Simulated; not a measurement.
A run of the program:

Contents of input.yaml:

```yaml
crystal:
  lattice:
    - [-4.3507577183, 4.3507577183, 1.8875555959]
    - [4.3507577183, -4.3507577183, 1.8875555959]
    - [4.3507577183, 4.3507577183, -1.8875555959]
  atoms:
    - { symbol: Ti, position: [0.292281705, 0.997144755, 0.28942646] }
    - { symbol: Ti, position: [0.002855245, 0.292281705, 0.29513695] }
    - { symbol: Ti, position: [0.997144755, 0.707718295, 0.70486305] }
    - { symbol: Ti, position: [0.707718295, 0.002855245, 0.71057354] }
    - { symbol: O, position: [0.498863825, 0.849215285, 0.34807911] }
    - { symbol: O, position: [0.16166202, 0.1596026, 0.32126462] }
    - { symbol: O, position: [0.150784715, 0.498863825, 0.64964854] }
    - { symbol: O, position: [0.1596026, 0.83833798, 0.99794058] }
    - { symbol: O, position: [0.8403974, 0.16166202, 0.00205942] }
    - { symbol: O, position: [0.849215285, 0.501136175, 0.35035146] }
    - { symbol: O, position: [0.83833798, 0.8403974, 0.67873538] }
    - { symbol: O, position: [0.501136175, 0.150784715, 0.65192089] }
hamiltonian:
  xc: lda
  pseudopotentials: { kind: paw }
kpoints:
  mp_grid: { grid: [8, 8, 8] }
  band_path:
    path:
      - [[0.0, 0.0, 0.0], [0.0, 0.0, 0.5], [-0.5, 0.5, 0.5], [0.0, 0.0, 0.0], [0.2970554265, 0.2970554265, -0.2970554265], [0.25, 0.25, 0.25], [0.0, 0.5, 0.0], [-0.2970554265, 0.7029445735, 0.2970554265], [-0.5, 0.5, 0.5]]
      - [[0.0, 0.0, 0.5], [0.25, 0.25, 0.25]]
    npoints: 10
scf:
  occupations: { method: fermi_dirac, width: 0.05 }
  n_extra_bands: 30
output:
  forces: true
  stress: true
  eigenvalues: true
  fatbands: false
```

Potentials or basis: built-in PAW.

Run with:

```sh
$ dft run input.yaml --threads 4 --pin off --max-ram 11264MiB --backend cpu --events-out ev --progress --plain --runs-dir out
```

Hardware: 4 threads of Arm Neoverse V1, on a shared host.

**Question.** Estimate the wall time of this run.

**Answer.** Run time: 27 s on 4 threads of Arm Neoverse V1 (shared host), peak memory 0.95 GiB. Counts: scf iterations 8, plane waves 2795, k points 78, bands 78.
